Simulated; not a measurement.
# GaPH2+ (doublet): the correlation ladder, cc-pVDZ

Aim: climb from Hartree-Fock through coupled cluster for GaPH2+ (doublet) at one geometry and basis, and see what each rung misses.

Program: an electronic-structure code, Gaussian basis. Level of theory: cc-pVDZ, core rule «outside noble gas», up to 19 orbitals frozen. These are calculated values, not measurements.

To be run: UHF; CCSD(T) on ROHF; CCSD(T) on UHF; BCCD(T) on ROHF; CISD; CCSDT(Q) on ROHF; CCSDT(Q) on UHF.

26 further runs of the same task are left out: 10 for a known fault of the program, 5 that didn't finish, 11 set aside as unsound or not needed.

## (1) The geometry

The geometry is a PBE0/def2-TZVP stationary point (not a proven minimum) of the parent state, kept for this charge and spin. No spin-orbit coupling is included. The filled d shell of Ga may be among the frozen orbitals whatever the setting's name suggests; the logs give the count.

4 atoms, charge 1, spin multiplicity 2.

Atoms are counted from 1 here; the program's logs count them from 0.

Bond lengths: P1–Ga2 2.206 Å, Ga2–H3 1.566 Å, Ga2–H4 1.566 Å. Angles: P1–Ga2–H3 118.9°, P1–Ga2–H4 118.9°, H3–Ga2–H4 122.1°.

In the tables R marks a restricted open-shell determinant and U an unrestricted one; energies count from the table's Hartree-Fock row.

## (2) UHF

Contents of in.yaml:

```yaml
crystal:
  periodic: [false, false, false]
  atoms:
    - {symbol: P, position_ang: [0.000000, 0.000000, 1.555575]}
    - {symbol: Ga, position_ang: [0.000000, 0.000000, -0.650327]}
    - {symbol: H, position_ang: [0.000000, -1.370553, -1.408428]}
    - {symbol: H, position_ang: [0.000000, 1.370553, -1.408428]}
basis:
  gaussian: {orbitals: cc-pVDZ}
total_charge: 1
magnetization: {spin_polarized: true, initial_magnetization: 1}
hamiltonian: {xc: hf}
output: {orbitals: {seedname: orbitals}}
```

Command:

```console
dft run in.yaml --threads 1 --pin off --events-out ev --progress --plain --max-ram 2393MiB
```

What it wrote:

```text
Functional definition: HF
  name "HF"
  cite "Fock, Z. Phys. 61, 126 (1930) doi:10.1007/BF01340294"
  parent pbe
  exchange = exact_x
  correlation = 0
600 factors; integrals over basis functions are off by at most 7.8e-4 eV
mean field evaluation 1: about -61626.1100 eV, gradient 7.2e0 eV
mean field evaluation 2: about -61626.1154 eV, gradient 7.2e0 eV
mean field evaluation 4: about -61626.9140 eV, gradient 8.0e-1 eV
mean field evaluation 8: about -61626.9286 eV, gradient 4.4e-3 eV
mean field evaluation 16: about -61627.1882 eV, gradient 9.2e-3 eV
mean field evaluation 32: about -61627.0356 eV, gradient 1.2e0 eV
mean field evaluation 64: about -61626.4838 eV, gradient 6.4e-1 eV
mean field evaluation 96: about -61626.6079 eV, gradient 2.4e-1 eV
mean field evaluation 128: about -61626.9286 eV, gradient 9.7e-3 eV
mean field evaluation 160: about -61627.1882 eV, gradient 1.3e-5 eV
mean field -61627.18818676 eV, -2264.7573934551 hartree, gradient 1.3e-5 eV, S^2 1.421400; 10 other end points of the search recorded, 0 dependent functions left out
reference -61627.18818676 eV, -2264.7573934551 hartree; 24, 23 occupied and 31, 32 virtual orbitals, 600 factors
Total energy: -61627.18818676 eV, -2264.7573934551 hartree
```

Wall time 3.8 s (1 thread of Arm Neoverse V2, shared host).

From the report: ⟨S²⟩ of the determinant 1.421 (pure doublet: 0.75). The determinant is far from a pure spin state, so its energy mixes those of several spin states (harmless only where they are near-degenerate, as at dissociation).

## (3) CCSD(T) on ROHF

Changes to in.yaml since step 2:

```diff
@@ -10,4 +10,3 @@
 total_charge: 1
-magnetization: {spin_polarized: true, initial_magnetization: 1}
-hamiltonian: {xc: hf}
-output: {orbitals: {seedname: orbitals}}
+magnetization: {spin_polarized: false, initial_magnetization: 1}
+correlation: {method: ccsd_t, electrons: outside_noble_gas}
```

The command is unchanged.

What it wrote (excerpt; [...] marks lines left out):

```text
Functional definition: HF
  name "HF"
  cite "Fock, Z. Phys. 61, 126 (1930) doi:10.1007/BF01340294"
  parent pbe
[...]
600 factors; integrals over basis functions are off by at most 7.8e-4 eV
[...]
mean field -61626.81720876 eV, -2264.7437602650 hartree, gradient 2.7e-6 eV, S^2 0.750000; 14 other end points of the search recorded, 0 dependent functions left out
[...]
determinant -61626.81720876 eV, -2264.7437602650 hartree, with singles and doubles -61631.53239886 eV, -2264.9170403051 hartree
determinant -61626.33945040 eV, -2264.7262029688 hartree, with singles and doubles -61630.95226193 eV, -2264.8957206660 hartree
determinant -61625.34846210 eV, -2264.6897848208 hartree, with singles and doubles -61630.22069215 eV, -2264.8688359727 hartree
determinant -61624.40114428 eV, -2264.6549715330 hartree, with singles and doubles -61629.24170569 eV, -2264.8328588835 hartree
determinant -61623.52276018 eV, -2264.6226915126 hartree, with singles and doubles -61628.74606959 eV, -2264.8146445929 hartree
determinant -61623.51322277 eV, -2264.6223410192 hartree, with singles and doubles -61628.59515304 eV, -2264.8090985122 hartree
unrestricted determinant -61627.18818676 eV, -2264.7573934551 hartree, S^2 1.4214
19 core orbitals not correlated: weight in the atoms' cores, before any rotation towards them, 0.996 or more for the frozen orbitals, at most 0.005 for the correlated occupied ones
reference -61626.81720876 eV, -2264.7437602650 hartree; 5, 4 occupied and 31, 32 virtual orbitals, 600 factors
second order -3.53074967 eV of doubles, -0.06932966 eV of singles
cycle   1  -4.71484333 eV  change    3.5e-4 eV  update   2.5e-3
[...]
cycle   9  -4.71654323 eV  change    6.3e-6 eV  update   1.0e-5
perturbative correction -0.13838251 eV, -0.0050854634 hartree
Total energy: -61631.67213450 eV, -2264.9221754951 hartree
```

Wall time 12 s (1 thread of Arm Neoverse V2, shared host).

From the report: correlation -4.8549 eV; T1 0.039; largest double amplitude 0.09.

## (4) CCSD(T) on UHF

Changes to in.yaml since step 3:

```diff
@@ -10,3 +10,3 @@
 total_charge: 1
-magnetization: {spin_polarized: false, initial_magnetization: 1}
+magnetization: {spin_polarized: true, initial_magnetization: 1}
 correlation: {method: ccsd_t, electrons: outside_noble_gas}
```

Launched as before.

What it wrote (excerpt; [...] marks lines left out):

```text
Functional definition: HF
  name "HF"
  cite "Fock, Z. Phys. 61, 126 (1930) doi:10.1007/BF01340294"
  parent pbe
[...]
600 factors; integrals over basis functions are off by at most 7.8e-4 eV
[...]
mean field -61627.18818676 eV, -2264.7573934551 hartree, gradient 1.5e-6 eV, S^2 1.421397; 28 other end points of the search recorded, 0 dependent functions left out
determinant -61627.18818676 eV, -2264.7573934551 hartree, with singles and doubles -61631.48056533 eV, -2264.9151354581 hartree
determinant -61626.91046982 eV, -2264.7471875455 hartree, with singles and doubles -61631.09453901 eV, -2264.9009492522 hartree
determinant -61626.60918030 eV, -2264.7361153599 hartree, with singles and doubles -61630.86649742 eV, -2264.8925688784 hartree
determinant -61626.56480439 eV, -2264.7344845755 hartree, with singles and doubles -61630.86621293 eV, -2264.8925584237 hartree
[...]
determinant -61627.18818676 eV, -2264.7573934551 hartree, with singles and doubles -61631.51267776 eV, -2264.9163155678 hartree
determinant -61626.91046982 eV, -2264.7471875455 hartree, with singles and doubles -61631.11490357 eV, -2264.9016976360 hartree
determinant -61626.46024541 eV, -2264.7306421036 hartree, with singles and doubles -61630.95610418 eV, -2264.8958618663 hartree
determinant -61626.92861383 eV, -2264.7478543259 hartree, with singles and doubles -61631.53574846 eV, -2264.9171634004 hartree
19 core orbitals not correlated: weight in the atoms' cores, before any rotation towards them, 0.996 or more for the frozen orbitals, at most 0.004 for the correlated occupied ones
reference -61627.18818676 eV, -2264.7573934551 hartree; 5, 4 occupied and 31, 32 virtual orbitals, 600 factors
second order -3.15655541 eV of doubles, -0.00000000 eV of singles
cycle   1  -4.32448977 eV  change    1.2e-6 eV  update   5.9e-6
perturbative correction -0.13635315 eV, -0.0050108857 hartree
Total energy: -61631.64902968 eV, -2264.9213264085 hartree
```

Wall time 22 s (1 thread of Arm Neoverse V2, shared host).

From the report: ⟨S²⟩ of the determinant 1.421 (pure doublet: 0.75); correlation -4.4608 eV; T1 0.076; largest double amplitude 0.07. The determinant is far from a pure spin state, so its energy mixes those of several spin states (harmless only where they are near-degenerate, as at dissociation).

## (5) BCCD(T) on ROHF

Changes to in.yaml since step 4:

```diff
@@ -10,3 +10,3 @@
 total_charge: 1
-magnetization: {spin_polarized: true, initial_magnetization: 1}
-correlation: {method: ccsd_t, electrons: outside_noble_gas}
+magnetization: {spin_polarized: false, initial_magnetization: 1}
+correlation: {method: bccd_t, electrons: outside_noble_gas}
```

Same command.

What it wrote (excerpt; [...] marks lines left out):

```text
Functional definition: HF
  name "HF"
  cite "Fock, Z. Phys. 61, 126 (1930) doi:10.1007/BF01340294"
  parent pbe
[...]
600 factors; integrals over basis functions are off by at most 7.8e-4 eV
[...]
mean field -61626.81720876 eV, -2264.7437602650 hartree, gradient 2.7e-6 eV, S^2 0.750000; 14 other end points of the search recorded, 0 dependent functions left out
[...]
determinant -61626.81720876 eV, -2264.7437602650 hartree, with singles and doubles -61631.53239886 eV, -2264.9170403051 hartree
determinant -61626.33945040 eV, -2264.7262029688 hartree, with singles and doubles -61630.95226193 eV, -2264.8957206660 hartree
determinant -61625.34846210 eV, -2264.6897848208 hartree, with singles and doubles -61630.22069215 eV, -2264.8688359727 hartree
determinant -61624.40114428 eV, -2264.6549715330 hartree, with singles and doubles -61629.24170569 eV, -2264.8328588835 hartree
determinant -61623.52276018 eV, -2264.6226915126 hartree, with singles and doubles -61628.74606959 eV, -2264.8146445929 hartree
determinant -61623.51322277 eV, -2264.6223410192 hartree, with singles and doubles -61628.59515304 eV, -2264.8090985122 hartree
unrestricted determinant -61627.18818676 eV, -2264.7573934551 hartree, S^2 1.4214
19 core orbitals not correlated: weight in the atoms' cores, before any rotation towards them, 0.996 or more for the frozen orbitals, at most 0.005 for the correlated occupied ones
reference -61626.81720876 eV, -2264.7437602650 hartree; 5, 4 occupied and 31, 32 virtual orbitals, 600 factors
second order -3.53074967 eV of doubles, -0.06932966 eV of singles
cycle   1  -4.71238793 eV  change    2.8e-3 eV  update   1.5e-2
[...]
cycle  12  -4.70294104 eV  change   -1.9e-6 eV  update   3.6e-6
perturbative correction -0.15104078 eV, -0.0055506462 hartree
Total energy: -61631.67119058 eV, -2264.9221408065 hartree
```

Wall time 10 s (1 thread of Arm Neoverse V2, shared host).

From the report: correlation -4.8540 eV; largest double amplitude 0.09.

## (6) CISD

Changes to in.yaml since step 5:

```diff
@@ -11,2 +11,2 @@
 magnetization: {spin_polarized: false, initial_magnetization: 1}
-correlation: {method: bccd_t, electrons: outside_noble_gas}
+correlation: {active_space: {ras: {orbitals: [4, 1, 31], electrons: 9, max_holes: 2, max_particles: 2}, fixed_orbitals: true}}
```

Launched as before.

What it wrote:

```text
Functional definition: HF
  name "HF"
  cite "Fock, Z. Phys. 61, 126 (1930) doi:10.1007/BF01340294"
  parent pbe
  exchange = exact_x
  correlation = 0
600 factors; integrals over basis functions are off by at most 7.8e-4 eV
mean field evaluation 1: about -61626.0751 eV, gradient 9.0e0 eV
mean field evaluation 2: about -61626.0804 eV, gradient 9.0e0 eV
mean field evaluation 4: about -61626.8025 eV, gradient 1.2e0 eV
mean field evaluation 8: about -61626.8172 eV, gradient 3.6e-4 eV
mean field evaluation 16: about -61623.5151 eV, gradient 1.5e-2 eV
mean field evaluation 32: about -61626.7777 eV, gradient 1.9e0 eV
mean field evaluation 64: about -61623.5151 eV, gradient 1.5e-2 eV
mean field -61626.81720876 eV, -2264.7437602650 hartree, gradient 2.7e-6 eV, S^2 0.750000; 11 other end points of the search recorded, 0 dependent functions left out
reference -61626.81720876 eV, -2264.7437602650 hartree; 24, 23 occupied and 31, 32 virtual orbitals, 600 factors
state -61631.16953771 eV, -2264.9037054039 hartree
Total energy: -61631.16953771 eV, -2264.9037054039 hartree
```

Wall time 2.9 s (1 thread of Arm Neoverse V2, shared host).

From the report: 11,477 determinants.

## (7) CCSDT(Q) on ROHF

Changes to in.yaml since step 6:

```diff
@@ -11,2 +11,2 @@
 magnetization: {spin_polarized: false, initial_magnetization: 1}
-correlation: {active_space: {ras: {orbitals: [4, 1, 31], electrons: 9, max_holes: 2, max_particles: 2}, fixed_orbitals: true}}
+correlation: {method: ccsdt_q, electrons: outside_noble_gas}
```

The command is unchanged.

What it wrote (excerpt; [...] marks lines left out):

```text
Functional definition: HF
  name "HF"
  cite "Fock, Z. Phys. 61, 126 (1930) doi:10.1007/BF01340294"
  parent pbe
[...]
1076 factors; integrals over basis functions are off by at most 2.1e-7 eV
[...]
mean field -61626.81740474 eV, -2264.7437674671 hartree, gradient 2.7e-6 eV, S^2 0.750000; 14 other end points of the search recorded, 0 dependent functions left out
[...]
determinant -61626.81740474 eV, -2264.7437674671 hartree, with singles and doubles -61631.53262041 eV, -2264.9170484469 hartree
determinant -61626.33964184 eV, -2264.7262100044 hartree, with singles and doubles -61630.95248094 eV, -2264.8957287146 hartree
determinant -61625.34865334 eV, -2264.6897918487 hartree, with singles and doubles -61630.22090978 eV, -2264.8688439702 hartree
determinant -61624.40132793 eV, -2264.6549782819 hartree, with singles and doubles -61629.24190630 eV, -2264.8328662558 hartree
determinant -61623.52295100 eV, -2264.6226985252 hartree, with singles and doubles -61628.74628954 eV, -2264.8146526761 hartree
determinant -61623.51340932 eV, -2264.6223478749 hartree, with singles and doubles -61628.59536767 eV, -2264.8091063997 hartree
unrestricted determinant -61627.18838528 eV, -2264.7574007505 hartree, S^2 1.4214
19 core orbitals not correlated: weight in the atoms' cores, before any rotation towards them, 0.996 or more for the frozen orbitals, at most 0.005 for the correlated occupied ones
reference -61626.81740474 eV, -2264.7437674671 hartree; 5, 4 occupied and 31, 32 virtual orbitals, 1076 factors
second order -3.53079526 eV of doubles, -0.06932999 eV of singles
cycle   1  -4.33230721 eV  change   -7.3e-1 eV  update   9.0e-2
[...]
cycle  22  -4.90187087 eV  change    8.6e-8 eV  update   8.0e-7
perturbative correction -0.00899811 eV, -0.0003306745 hartree
Total energy: -61631.72827372 eV, -2264.9242385734 hartree
```

Run time: 22 s. Hardware: 1 thread of Arm Neoverse V2, shared host.

From the report: correlation -4.9109 eV; T1 0.046; largest double amplitude 0.11.

## (8) CCSDT(Q) on UHF

Changes to in.yaml since step 7:

```diff
@@ -10,3 +10,3 @@
 total_charge: 1
-magnetization: {spin_polarized: false, initial_magnetization: 1}
+magnetization: {spin_polarized: true, initial_magnetization: 1}
 correlation: {method: ccsdt_q, electrons: outside_noble_gas}
```

Same command.

What it wrote (excerpt; [...] marks lines left out):

```text
Functional definition: HF
  name "HF"
  cite "Fock, Z. Phys. 61, 126 (1930) doi:10.1007/BF01340294"
  parent pbe
[...]
1076 factors; integrals over basis functions are off by at most 2.1e-7 eV
[...]
mean field -61627.18838528 eV, -2264.7574007505 hartree, gradient 2.3e-6 eV, S^2 1.421398; 28 other end points of the search recorded, 0 dependent functions left out
determinant -61627.18838528 eV, -2264.7574007505 hartree, with singles and doubles -61631.48078494 eV, -2264.9151435283 hartree
determinant -61626.91066562 eV, -2264.7471947412 hartree, with singles and doubles -61631.09475604 eV, -2264.9009572279 hartree
determinant -61626.60937945 eV, -2264.7361226788 hartree, with singles and doubles -61630.86671131 eV, -2264.8925767388 hartree
determinant -61626.56499965 eV, -2264.7344917510 hartree, with singles and doubles -61630.86642619 eV, -2264.8925662607 hartree
[...]
determinant -61626.46043774 eV, -2264.7306491718 hartree, with singles and doubles -61630.95632354 eV, -2264.8958699276 hartree
determinant -61626.92881076 eV, -2264.7478615626 hartree, with singles and doubles -61631.53596980 eV, -2264.9171715347 hartree
19 core orbitals not correlated: weight in the atoms' cores, before any rotation towards them, 0.996 or more for the frozen orbitals, at most 0.004 for the correlated occupied ones
reference -61627.18838528 eV, -2264.7574007505 hartree; 5, 4 occupied and 31, 32 virtual orbitals, 1076 factors
second order -3.15659188 eV of doubles, -0.00000000 eV of singles
cycle   1  -3.85808378 eV  change   -7.0e-1 eV  update   8.5e-2
[...]
cycle  13  -4.54299042 eV  change    2.8e-7 eV  update   9.8e-8
perturbative correction -0.02737639 eV, -0.0010060637 hartree
WARN: the results are in doubt because among natural orbitals the method converges to other amplitudes
Total energy: -61631.75875209 eV, -2264.9253586327 hartree
In doubt: among natural orbitals the method converges to other amplitudes
```

Run time: 65 s. Hardware: 1 thread of Arm Neoverse V2, shared host; peak memory 0.37 GiB.

From the report: ⟨S²⟩ of the determinant 1.421 (pure doublet: 0.75); correlation -4.5704 eV; T1 0.034; largest double amplitude 0.35. The determinant is far from a pure spin state, so its energy mixes those of several spin states (harmless only where they are near-degenerate, as at dissociation). Mind the lines of doubt at the end of the log.

## (9) All levels against the top one

No level here is safe as a reference; RCCSDT(Q) serves as a yardstick only. Rows without a time come out of other runs: HF, MP2 and CCSD of CCSD(T), CCSDT of CCSDT(Q).

Differences are taken before rounding.

```
   method  energy from the lowest RHF (meV)  from RCCSDT(Q) (meV)  time
      RHF                               0.0               +4911.1      
      UHF                            -371.0               +4540.1      
     RMP2                           -3600.1               +1311.0      
     UMP2                           -3527.5               +1383.5      
    RCCSD                           -4716.5                +194.5      
    UCCSD                           -4695.5                +215.6      
 RCCSD(T)                           -4854.9                 +56.1  12 s
 UCCSD(T)                           -4831.8                 +79.2  22 s
  BCCD(T)                           -4854.0                 +57.1  10 s
   RCCSDT                           -4902.1                  +9.0      
   UCCSDT                           -4914.2                  -3.1      
RCCSDT(Q)                           -4911.1                     0  22 s
UCCSDT(Q)                           -4941.5                 -30.5  65 s
```

Among the levels timed on like hardware and quicker than the yardstick, those that no quicker one beats, quickest first: BCCD(T) (10 s, +57.1 meV); RCCSD(T) (12 s, +56.1 meV).

Not comparable, so not listed: CISD (they don't share determinant, frozen orbitals or solution with the rows shown, or repeat one).

The program flags UCCSDT(Q) as in doubt (see the logs), so those rows may rest on another solution; read them beside their warnings.

## (10) Results

| quantity | value |
| --- | --- |
| RCCSDT(Q) below the RHF energy | -4.9111 eV |
| RMP2 from RCCSDT(Q) | +1311.0 meV |
| UMP2 from RCCSDT(Q) | +1383.5 meV |
| RCCSD from RCCSDT(Q) | +194.5 meV |
| RCCSD(T) from RCCSDT(Q) | +56.1 meV |
| UCCSD(T) from RCCSDT(Q) | +79.2 meV |
| UCCSDT(Q) from RCCSDT(Q) | -30.5 meV |
| T1 diagnostic | 0.039 |

What this shows: RCCSD(T) lands +56.1 meV from the yardstick (1.1 % of the correlation energy). CCSD(T) misses by +56.1 meV on the restricted determinant and by +79.2 meV on the unrestricted one; the two need not hold the same state or core. Warnings: spin contamination.
